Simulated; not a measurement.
# HF on a Si(100) slab cut from the Fd-3m phase: a line through an energy map

One line of a two-coordinate grid on HF on a Si(100) slab cut from the Fd-3m phase (16 atoms of substrate and one adsorbate in a 2 × 2 cell): distance F17-H18 is varied, at height of the HF axis above the plane of Si13 = 1.12 Å.

Method: DFT PBE, scalar-relativistic, plane waves, PAW.

15 further runs of the same task are left out: 1 that didn't finish, 14 set aside as unsound or not needed. Runs told in other sessions of the task aren't counted.

**1. The starting structure**

Symmetry: Pm, No. 6, monoclinic system. Conventional cell: a = 7.735 Å, b = 7.735 Å, c = 22.112 Å, α = 90.00°, β = 90.00°, γ = 90.00°. Si (site symmetry m) is surrounded by 2 Si at 2.37 Å. Si (site symmetry 1) has 4 Si at 2.37 to 2.39 Å in its first shell of neighbours. Si (site symmetry 1) is surrounded by 4 Si at 2.35 to 2.39 Å. Only part of the 14 independent sites is listed.

Structure file:

```cif
data_structure
_symmetry_space_group_name_H-M 'P 1'
_symmetry_Int_Tables_number 1
_cell_length_a 7.7351
_cell_length_b 7.7351
_cell_length_c 22.1115
_cell_angle_alpha 90.000
_cell_angle_beta 90.000
_cell_angle_gamma 90.000
_cell_volume 1322.96
loop_
_atom_site_label
_atom_site_type_symbol
_atom_site_fract_x
_atom_site_fract_y
_atom_site_fract_z
_atom_site_occupancy
Si1 Si 0.00000 0.25000 0.18090 1
Si2 Si 0.00000 0.75000 0.18090 1
Si3 Si 0.50000 0.25000 0.18090 1
Si4 Si 0.50000 0.75000 0.18090 1
Si5 Si 0.00000 0.00000 0.24274 1
Si6 Si 0.00000 0.50000 0.24274 1
Si7 Si 0.50000 0.00000 0.24274 1
Si8 Si 0.50000 0.50000 0.24274 1
Si9 Si 0.25000 0.00000 0.30620 1
Si10 Si 0.25000 0.50000 0.30620 1
Si11 Si 0.75000 0.00000 0.30620 1
Si12 Si 0.75000 0.50000 0.30620 1
Si13 Si 0.25000 0.25000 0.36685 1
Si14 Si 0.25000 0.75000 0.36685 1
Si15 Si 0.75000 0.25000 0.36685 1
Si16 Si 0.75000 0.75000 0.36685 1
F1 F 0.17896 0.25000 0.41750 1
H1 H 0.32104 0.25000 0.41750 1
```

This is the geometry of the first run shown, built on a cell relaxed beforehand with the same method.

**2. What is varied**

Atoms count from 1 in the order of the input.

HF lies flat over one site of a rigid substrate while its bond length and height are varied.

The axes are (1) distance F17-H18: 8 values from 0.830 to 2.830 Å; (2) height of the HF axis above the plane of Si13: 8 values from 0.80 to 3.60 Å.

Nothing else is relaxed. Points are written as (first, second).

**3. Point (1.099 Å, 1.12 Å)**

The cell repeats along c, and a dipole correction in the vacuum removes the field between the copies.

The input, input.yaml:

```yaml
crystal:
  lattice:
    - [7.7350714036, 0.0, 0.0]
    - [0.0, 7.7350714036, 0.0]
    - [0.0, 0.0, 22.1115149105]
  atoms:
    - { symbol: Si, position: [0.0, 0.25, 0.1809012189] }
    - { symbol: Si, position: [0.0, 0.75, 0.1809012189] }
    - { symbol: Si, position: [0.5, 0.25, 0.1809012189] }
    - { symbol: Si, position: [0.5, 0.75, 0.1809012189] }
    - { symbol: Si, position: [0.0, 0.0, 0.2427414125] }
    - { symbol: Si, position: [0.0, 0.5, 0.2427414125] }
    - { symbol: Si, position: [0.5, 0.0, 0.2427414125] }
    - { symbol: Si, position: [0.5, 0.5, 0.2427414125] }
    - { symbol: Si, position: [0.25, 0.0, 0.3061985321] }
    - { symbol: Si, position: [0.25, 0.5, 0.3061985321] }
    - { symbol: Si, position: [0.75, 0.0, 0.3061985321] }
    - { symbol: Si, position: [0.75, 0.5, 0.3061985321] }
    - { symbol: Si, position: [0.25, 0.25, 0.3668457337] }
    - { symbol: Si, position: [0.25, 0.75, 0.3668457337] }
    - { symbol: Si, position: [0.75, 0.25, 0.3668457337] }
    - { symbol: Si, position: [0.75, 0.75, 0.3668457337] }
    - { symbol: F, position: [0.1789599318, 0.25, 0.417498075] }
    - { symbol: H, position: [0.3210400682, 0.25, 0.417498075] }
basis:
  ecutwfc: 420
kpoints:
  mp_grid: { grid: [4, 4, 1] }
hamiltonian:
  xc: pbe
  pseudopotentials: { kind: paw, paw: { folder: soft_1 } }
scf:
  occupations: { method: gaussian, width: 0.05 }
output:
  forces: true
  eigenvalues: true
efield:
  axis: 3
  dipole_correction: true
  ramp_width: 0.04
```

Run with:

```
$ dft run input.yaml --threads 1 --pin off --max-ram 3072MiB --backend cpu --events-out ev --progress --plain --runs-dir out
```

Log, shortened:

```text
Warning: RAYON_NUM_THREADS=1 ignored (pool sized by the plan → 1); use --threads N
[...]
Pseudopotentials: kind: paw
Pseudopotential: Si, paw, valence charge 4, recommended cutoff 420 eV (normal), <dir>
Pseudopotential: F, paw, valence charge 7, recommended cutoff 420 eV (normal), <dir>
Pseudopotential: H, paw, valence charge 1, recommended cutoff 420 eV (normal), <dir>
Functional definition: PBE
[...]
Crystal: 18 atoms, lattice volume = 1322.961 Å³
Basis set: ecut = 420 eV, 25797 PW (Γ), exchange–correlation on 108×108×300 points (8 copies of the dense FFT grid, shifted against one another)
Bands: 54, of which v1, the nominal top of the filled ones, is band 36 counted from 1 (35 counted from 0)
Symmetry: 2 space group operations
Space group: Pm (ITA 6), of the structure as read, at distance tolerance 1.1e-4 Å
k-points: 9 of 16 (time reversal used)
[...]
SCF iter   1: F=—  HF=-10978.307730 eV  |F-HF|=—  |Δ(HF+E_count)|=         —  Δρ=3.12e-2  dr2=1.36e1  ethr=3.10e-3  p=0.000 e·Å  D=7.60e-8 V/Å  ΔV_dip=-0.00 eV  dr2_dipole=1.39e-3  V_vac-E_F(+/−)=6.14/6.14 eV  ⟨swp⟩=9.1  Hψ=3118  notcnv=0  defer=20
[...]
SCF iter  11: F=-10974.520028 eV  HF=-10974.520028 eV  |F-HF|=1.09e-7  |Δ(HF+E_count)|=   2.47e-7  Δρ=7.22e-7  dr2=9.14e-9  ethr=1.39e-10  p=0.187 e·Å  D=2.56e-2 V/Å  ΔV_dip=-0.57 eV  dr2_dipole=1.54e-11  V_vac-E_F(+/−)=4.75/5.32 eV  ⟨swp⟩=21.0  Hψ=3706  notcnv=0
[...]
SCF converged after 11 iterations
Free energy (F): -10974.520028 eV
[...]
E sigma→0 (E₀):  -10974.514727 eV
Entropy (-TS):   -0.010603 eV (-0.589 meV/atom)
Fermi energy:    -2.217066 eV
Dipole field:    D = 0.025613 V/Å  (p = 0.187260 e·Å, saw-weighted, corrected)
Work function:   Φ+ = 4.7545 eV   Φ− = 5.3208 eV
Levels:          The Fermi level and band energies are counted from a zero that moves with the ramp; work functions are not
[...]
--- Forces (eV/Å), atoms counted from 1 ---
  atom   1  Si     0.11349682     0.00000000     0.26124801
  atom   2  Si    -0.16941706     0.00000000     0.12234654
  atom   3  Si    -0.12725821     0.00000000     0.22948674
  atom   4  Si     0.19421394     0.00000000     0.06897377
  atom   5  Si    -0.01889493    -0.15651515    -0.21074033
  atom   6  Si    -0.01889493     0.15651515    -0.21074033
  atom   7  Si    -0.10038598    -0.05705351    -0.11223281
  atom   8  Si    -0.10038598     0.05705351    -0.11223281
[...]
--- Band table (eV; the first three rows and the last of 9) ---
[...]
```

It took 68 s on 1 thread of Arm Neoverse V2, shared host; peak memory 1.1 GiB.

Read from this run: work function 4.75 eV (top face), 5.32 eV (bottom face); dipole along +c 0.187 e·Å per cell.

**4. The run at (1.361 Å, 1.12 Å)**

input.yaml, as its differences from that of step 3:

```diff
@@ -22,4 +22,4 @@
     - { symbol: Si, position: [0.75, 0.75, 0.3668457337] }
-    - { symbol: F, position: [0.1789599318, 0.25, 0.417498075] }
-    - { symbol: H, position: [0.3210400682, 0.25, 0.417498075] }
+    - { symbol: F, position: [0.162024083, 0.25, 0.417498075] }
+    - { symbol: H, position: [0.337975917, 0.25, 0.417498075] }
 basis:
```

Run with:

```
$ dft run input.yaml --threads 1 --pin off --max-ram 3072MiB --backend cpu --events-out ev --progress --plain --runs-dir out
```

Log, shortened:

```text
[...]
SCF converged after 11 iterations
Free energy (F): -10978.841362 eV
[...]
E sigma→0 (E₀):  -10978.835928 eV
Entropy (-TS):   -0.010868 eV (-0.604 meV/atom)
Fermi energy:    -2.332022 eV
Dipole field:    D = 0.011872 V/Å  (p = 0.086795 e·Å, saw-weighted, corrected)
Work function:   Φ+ = 5.0510 eV   Φ− = 5.3135 eV
Levels:          The Fermi level and band energies are counted from a zero that moves with the ramp; work functions are not
[...]
--- Forces (eV/Å), atoms counted from 1 ---
  atom   1  Si     0.13950951     0.00000000     0.27308959
  atom   2  Si    -0.20533673     0.00000000     0.09201211
  atom   3  Si    -0.14440628     0.00000000     0.24243224
  atom   4  Si     0.20642693     0.00000000     0.06302431
  atom   5  Si     0.00548780    -0.15640908    -0.17708621
  atom   6  Si     0.00548780     0.15640908    -0.17708621
  atom   7  Si    -0.07139526    -0.08427364    -0.12152940
  atom   8  Si    -0.07139526     0.08427364    -0.12152940
[...]
--- Band table (eV; the first three rows and the last of 9) ---
[...]
```

Run time: 68 s. Hardware: 1 thread of Arm Neoverse V2, shared host; peak memory 1.1 GiB.

From the log: work function 5.05 eV (top face), 5.31 eV (bottom face); dipole along +c 0.087 e·Å per cell.

**5. Point (1.675 Å, 1.12 Å)**

input.yaml, as its differences from that of step 4:

```diff
@@ -22,4 +22,4 @@
     - { symbol: Si, position: [0.75, 0.75, 0.3668457337] }
-    - { symbol: F, position: [0.162024083, 0.25, 0.417498075] }
-    - { symbol: H, position: [0.337975917, 0.25, 0.417498075] }
+    - { symbol: F, position: [0.1417269206, 0.25, 0.417498075] }
+    - { symbol: H, position: [0.3582730794, 0.25, 0.417498075] }
 basis:
```

Run with:

```
$ dft run input.yaml --threads 1 --pin off --max-ram 3072MiB --backend cpu --events-out ev --progress --plain --runs-dir out
```

Log, shortened:

```text
[...]
SCF converged after 11 iterations
Free energy (F): -10982.240073 eV
[...]
E sigma→0 (E₀):  -10982.234816 eV
Entropy (-TS):   -0.010514 eV (-0.584 meV/atom)
Fermi energy:    -2.390293 eV
Dipole field:    D = 0.004980 V/Å  (p = 0.036409 e·Å, saw-weighted, corrected)
Work function:   Φ+ = 5.2046 eV   Φ− = 5.3147 eV
Levels:          The Fermi level and band energies are counted from a zero that moves with the ramp; work functions are not
[...]
--- Forces (eV/Å), atoms counted from 1 ---
  atom   1  Si     0.15541387     0.00000000     0.27589891
  atom   2  Si    -0.22782208     0.00000000     0.06883478
  atom   3  Si    -0.15828930     0.00000000     0.24986460
  atom   4  Si     0.22325664     0.00000000     0.04863215
  atom   5  Si     0.02600511    -0.14817779    -0.15743011
  atom   6  Si     0.02600511     0.14817779    -0.15743011
  atom   7  Si    -0.06093909    -0.09594521    -0.11805726
  atom   8  Si    -0.06093909     0.09594521    -0.11805726
[...]
--- Band table (eV; the first three rows and the last of 9) ---
[...]
```

Wall time 72 s (1 thread of Arm Neoverse V2, shared host); peak memory 1.1 GiB.

This gives work function 5.20 eV (top face), 5.31 eV (bottom face); dipole along +c 0.036 e·Å per cell.

**6. Point (2.029 Å, 1.12 Å)**

input.yaml, as its differences from that of step 5:

```diff
@@ -22,4 +22,4 @@
     - { symbol: Si, position: [0.75, 0.75, 0.3668457337] }
-    - { symbol: F, position: [0.1417269206, 0.25, 0.417498075] }
-    - { symbol: H, position: [0.3582730794, 0.25, 0.417498075] }
+    - { symbol: F, position: [0.1188441325, 0.25, 0.417498075] }
+    - { symbol: H, position: [0.3811558675, 0.25, 0.417498075] }
 basis:
```

Run with:

```
$ dft run input.yaml --threads 1 --pin off --max-ram 3072MiB --backend cpu --events-out ev --progress --plain --runs-dir out
```

Log, shortened:

```text
Warning: RAYON_NUM_THREADS=1 ignored (pool sized by the plan → 1); use --threads N
[...]
Pseudopotentials: kind: paw
Pseudopotential: Si, paw, valence charge 4, recommended cutoff 420 eV (normal), <dir>
Pseudopotential: F, paw, valence charge 7, recommended cutoff 420 eV (normal), <dir>
Pseudopotential: H, paw, valence charge 1, recommended cutoff 420 eV (normal), <dir>
Functional definition: PBE
[...]
Crystal: 18 atoms, lattice volume = 1322.961 Å³
Basis set: ecut = 420 eV, 25797 PW (Γ), exchange–correlation on 108×108×300 points (8 copies of the dense FFT grid, shifted against one another)
Bands: 54, of which v1, the nominal top of the filled ones, is band 36 counted from 1 (35 counted from 0)
Symmetry: 2 space group operations
Space group: Pm (ITA 6), of the structure as read, at distance tolerance 1.1e-4 Å
k-points: 9 of 16 (time reversal used)
[...]
SCF converged after 10 iterations
Free energy (F): -10984.107470 eV
[...]
E sigma→0 (E₀):  -10984.102471 eV
Entropy (-TS):   -0.010000 eV (-0.556 meV/atom)
Fermi energy:    -2.416117 eV
Dipole field:    D = 0.002114 V/Å  (p = 0.015454 e·Å, saw-weighted, corrected)
Work function:   Φ+ = 5.2751 eV   Φ− = 5.3219 eV
Levels:          The Fermi level and band energies are counted from a zero that moves with the ramp; work functions are not
[...]
--- Forces (eV/Å), atoms counted from 1 ---
  atom   1  Si     0.16285716     0.00000000     0.27617732
  atom   2  Si    -0.24712340     0.00000000     0.05097889
  atom   3  Si    -0.16678743     0.00000000     0.25028281
  atom   4  Si     0.24159674     0.00000000     0.02632462
  atom   5  Si     0.04327752    -0.14246687    -0.14797972
  atom   6  Si     0.04327752     0.14246687    -0.14797972
  atom   7  Si    -0.06305535    -0.09422124    -0.10256563
  atom   8  Si    -0.06305535     0.09422124    -0.10256563
[...]
--- Band table (eV; the first three rows and the last of 9) ---
[...]
```

It took 63 s on 1 thread of Arm Neoverse V2, shared host; peak memory 1.1 GiB.

This gives work function 5.28 eV (top face), 5.32 eV (bottom face); dipole along +c 0.015 e·Å per cell.

**7. Point (2.415 Å, 1.12 Å)**

input.yaml, as its differences from that of step 6:

```diff
@@ -22,4 +22,4 @@
     - { symbol: Si, position: [0.75, 0.75, 0.3668457337] }
-    - { symbol: F, position: [0.1188441325, 0.25, 0.417498075] }
-    - { symbol: H, position: [0.3811558675, 0.25, 0.417498075] }
+    - { symbol: F, position: [0.0938928438, 0.25, 0.417498075] }
+    - { symbol: H, position: [0.4061071562, 0.25, 0.417498075] }
 basis:
```

Run with:

```
$ dft run input.yaml --threads 1 --pin off --max-ram 3072MiB --backend cpu --events-out ev --progress --plain --runs-dir out
```

Log, shortened:

```text
[...]
SCF converged after 10 iterations
Free energy (F): -10984.592612 eV
[...]
E sigma→0 (E₀):  -10984.587644 eV
Entropy (-TS):   -0.009935 eV (-0.552 meV/atom)
Fermi energy:    -2.431531 eV
Dipole field:    D = 0.000759 V/Å  (p = 0.005548 e·Å, saw-weighted, corrected)
Work function:   Φ+ = 5.3170 eV   Φ− = 5.3338 eV
Levels:          The Fermi level and band energies are counted from a zero that moves with the ramp; work functions are not
[...]
--- Forces (eV/Å), atoms counted from 1 ---
  atom   1  Si     0.16079108     0.00000000     0.27276507
  atom   2  Si    -0.26037835     0.00000000     0.03573448
  atom   3  Si    -0.16642764     0.00000000     0.24241503
  atom   4  Si     0.25500412     0.00000000    -0.00280684
  atom   5  Si     0.05955481    -0.13513640    -0.14144775
  atom   6  Si     0.05955481     0.13513640    -0.14144775
  atom   7  Si    -0.07117582    -0.08020900    -0.07492331
  atom   8  Si    -0.07117582     0.08020900    -0.07492331
[...]
--- Band table (eV; the first three rows and the last of 9) ---
[...]
```

Run time: 63 s. Hardware: 1 thread of Arm Neoverse V2, shared host; peak memory 1.1 GiB.

From the log: work function 5.32 eV (top face), 5.33 eV (bottom face); dipole along +c 0.006 e·Å per cell.

**8. The run at (2.830 Å, 1.12 Å)**

input.yaml, as its differences from that of step 7:

```diff
@@ -22,4 +22,4 @@
     - { symbol: Si, position: [0.75, 0.75, 0.3668457337] }
-    - { symbol: F, position: [0.0938928438, 0.25, 0.417498075] }
-    - { symbol: H, position: [0.4061071562, 0.25, 0.417498075] }
+    - { symbol: F, position: [0.0670669764, 0.25, 0.417498075] }
+    - { symbol: H, position: [0.4329330236, 0.25, 0.417498075] }
 basis:
@@ -36,2 +36,6 @@
   eigenvalues: true
+  write_density: true
+  write_potential: true
+  elf: true
+  volumetric_format: npy
 efield:
```

Run with:

```
$ dft run input.yaml --threads 1 --pin off --max-ram 3072MiB --backend cpu --events-out ev --progress --plain --runs-dir out
```

Log, shortened:

```text
Warning: RAYON_NUM_THREADS=1 ignored (pool sized by the plan → 1); use --threads N
[...]
Pseudopotentials: kind: paw
Pseudopotential: Si, paw, valence charge 4, recommended cutoff 420 eV (normal), <dir>
Pseudopotential: F, paw, valence charge 7, recommended cutoff 420 eV (normal), <dir>
Pseudopotential: H, paw, valence charge 1, recommended cutoff 420 eV (normal), <dir>
Functional definition: PBE
[...]
Crystal: 18 atoms, lattice volume = 1322.961 Å³
Basis set: ecut = 420 eV, 25797 PW (Γ), exchange–correlation on 108×108×300 points (8 copies of the dense FFT grid, shifted against one another)
Bands: 54, of which v1, the nominal top of the filled ones, is band 36 counted from 1 (35 counted from 0)
Symmetry: 2 space group operations
Space group: Pm (ITA 6), of the structure as read, at distance tolerance 1.1e-4 Å
k-points: 9 of 16 (time reversal used)
[...]
WARN: The output density's exchange-correlation potential varies sharply where the density is thin. Do not read a vacuum level from v_tot or v_xc, or from such a field of the output density. On a cell that repeats whose density bears no net charge and no dipole along the vacuum's axis use [...]
SCF converged after 10 iterations
Free energy (F): -10984.179415 eV
[...]
E sigma→0 (E₀):  -10984.174248 eV
Entropy (-TS):   -0.010335 eV (-0.574 meV/atom)
Fermi energy:    -2.443907 eV
Dipole field:    D = -0.000201 V/Å  (p = -0.001467 e·Å, saw-weighted, corrected)
Work function:   Φ+ = 5.3512 eV   Φ− = 5.3468 eV
Levels:          The Fermi level and band energies are counted from a zero that moves with the ramp; work functions are not
[...]
--- Forces (eV/Å), atoms counted from 1 ---
  atom   1  Si     0.14120471     0.00000000     0.26481900
  atom   2  Si    -0.25413625     0.00000000     0.02141740
  atom   3  Si    -0.14897703     0.00000000     0.22460833
  atom   4  Si     0.24894929     0.00000000    -0.03884649
  atom   5  Si     0.07386687    -0.12012304    -0.13471798
  atom   6  Si     0.07386687     0.12012304    -0.13471798
  atom   7  Si    -0.07984481    -0.05283921    -0.03382638
  atom   8  Si    -0.07984481     0.05283921    -0.03382638
[...]
--- Band table (eV; the first three rows and the last of 9) ---
[...]
```

It took 84 s on 1 thread of Arm Neoverse V2, shared host; peak memory 1.2 GiB.

From the log: work function 5.35 eV.

Density in a lattice plane of the grid's cell (edges 7.74 and 22.11 Å, at 0.250 of the third edge), which holds Si and F and H.

Ten even steps from '0' (0.00 e/Å³) to '9' (2.34 e/Å³):
```
00000000
00000000
00000000
00000000
00000000
00000000
00000000
00000000
00000000
00000000
12000000
69121010
00100000
00000000
00000000
00001000
10001000
00000000
00000000
00000000
```
Columns run along the first of these edges and rows up along the second, over one cell in 8 and 20 even steps from the bottom left corner. Atoms in the plane (fractional): Si at (0.00, 0.18), Si at (0.50, 0.18), Si at (0.25, 0.37), Si at (0.75, 0.37), F at (0.07, 0.42), H at (0.43, 0.42).

ELF in the same plane.

Ten even steps from ' ' (0.00) to '@' (0.99):
```
                
                
                
                
                
                
                
                
                
      ..        
**##  @@@@..%%  
%%##--@@%%%%@@==
  --==--  ==--==
    --    ..--..
--..  ..--..  ..
--==..==--++..++
@@@@::@@@@%%::%%
%%**  **@@**  **
..      ::      
                
```
Columns run along the first of these edges and rows up along the second, over one cell in 8 and 20 even steps from the bottom left corner. Atoms in the plane (fractional): Si at (0.00, 0.18), Si at (0.50, 0.18), Si at (0.25, 0.37), Si at (0.75, 0.37), F at (0.07, 0.42), H at (0.43, 0.42).

Both are smooth fields of the valence electrons: close to the nuclei they are not physical.

Maxima of ELF outside the ion cores: 1.00 at H; 0.98 beside Si, off the lines to its neighbours, 1.1 Å from Si; 0.97 on the Si–Si line, 1.1 Å from Si.

**9. The line in numbers**

| distance F17-H18 (Å) | step | energy (eV) | slope (eV per Å) | work function of the top face (eV) | dipole moment (e·Å) |
| --- | --- | --- | --- | --- | --- |
| 1.099 | 3 | 10.07 | −18.9 | 4.75 | 0.187 |
| 1.361 | 4 | 5.75 | −13.9 | 5.05 | 0.087 |
| 1.675 | 5 | 2.35 | −7.9 | 5.20 | 0.036 |
| 2.029 | 6 | 0.49 | −3.0 | 5.28 | 0.015 |
| 2.415 | 7 | 0.00 | 0.1 | 5.32 | 0.005 |
| 2.830 | 8 | 0.41 | 1.6 | 5.35 | −0.002 |

Energies count from the lowest point of the line. Slopes come from the forces (and the stress, where the cell changes), not from differences of energies.

What this shows: Of the points computed the energy is lowest at 2.415 Å. The highest point computed, at 1.099 Å, lies 10.07 eV above the lowest. This is one cut through a surface in two coordinates; the map's lowest point lies off it. The runs have no spin polarisation; an open-shell atom or a torn bond's fragment regains its moment more than about 2.3 Å from its partners, so points where that holds lie too high, by up to some tenths of an eV; an intact closed-shell molecule is not affected. The final runs have no spin polarisation, so a magnetic state may lie lower. Where forces pass 15 eV/Å atoms stand far too close, the PAW spheres overlap strongly and those numbers are rough.
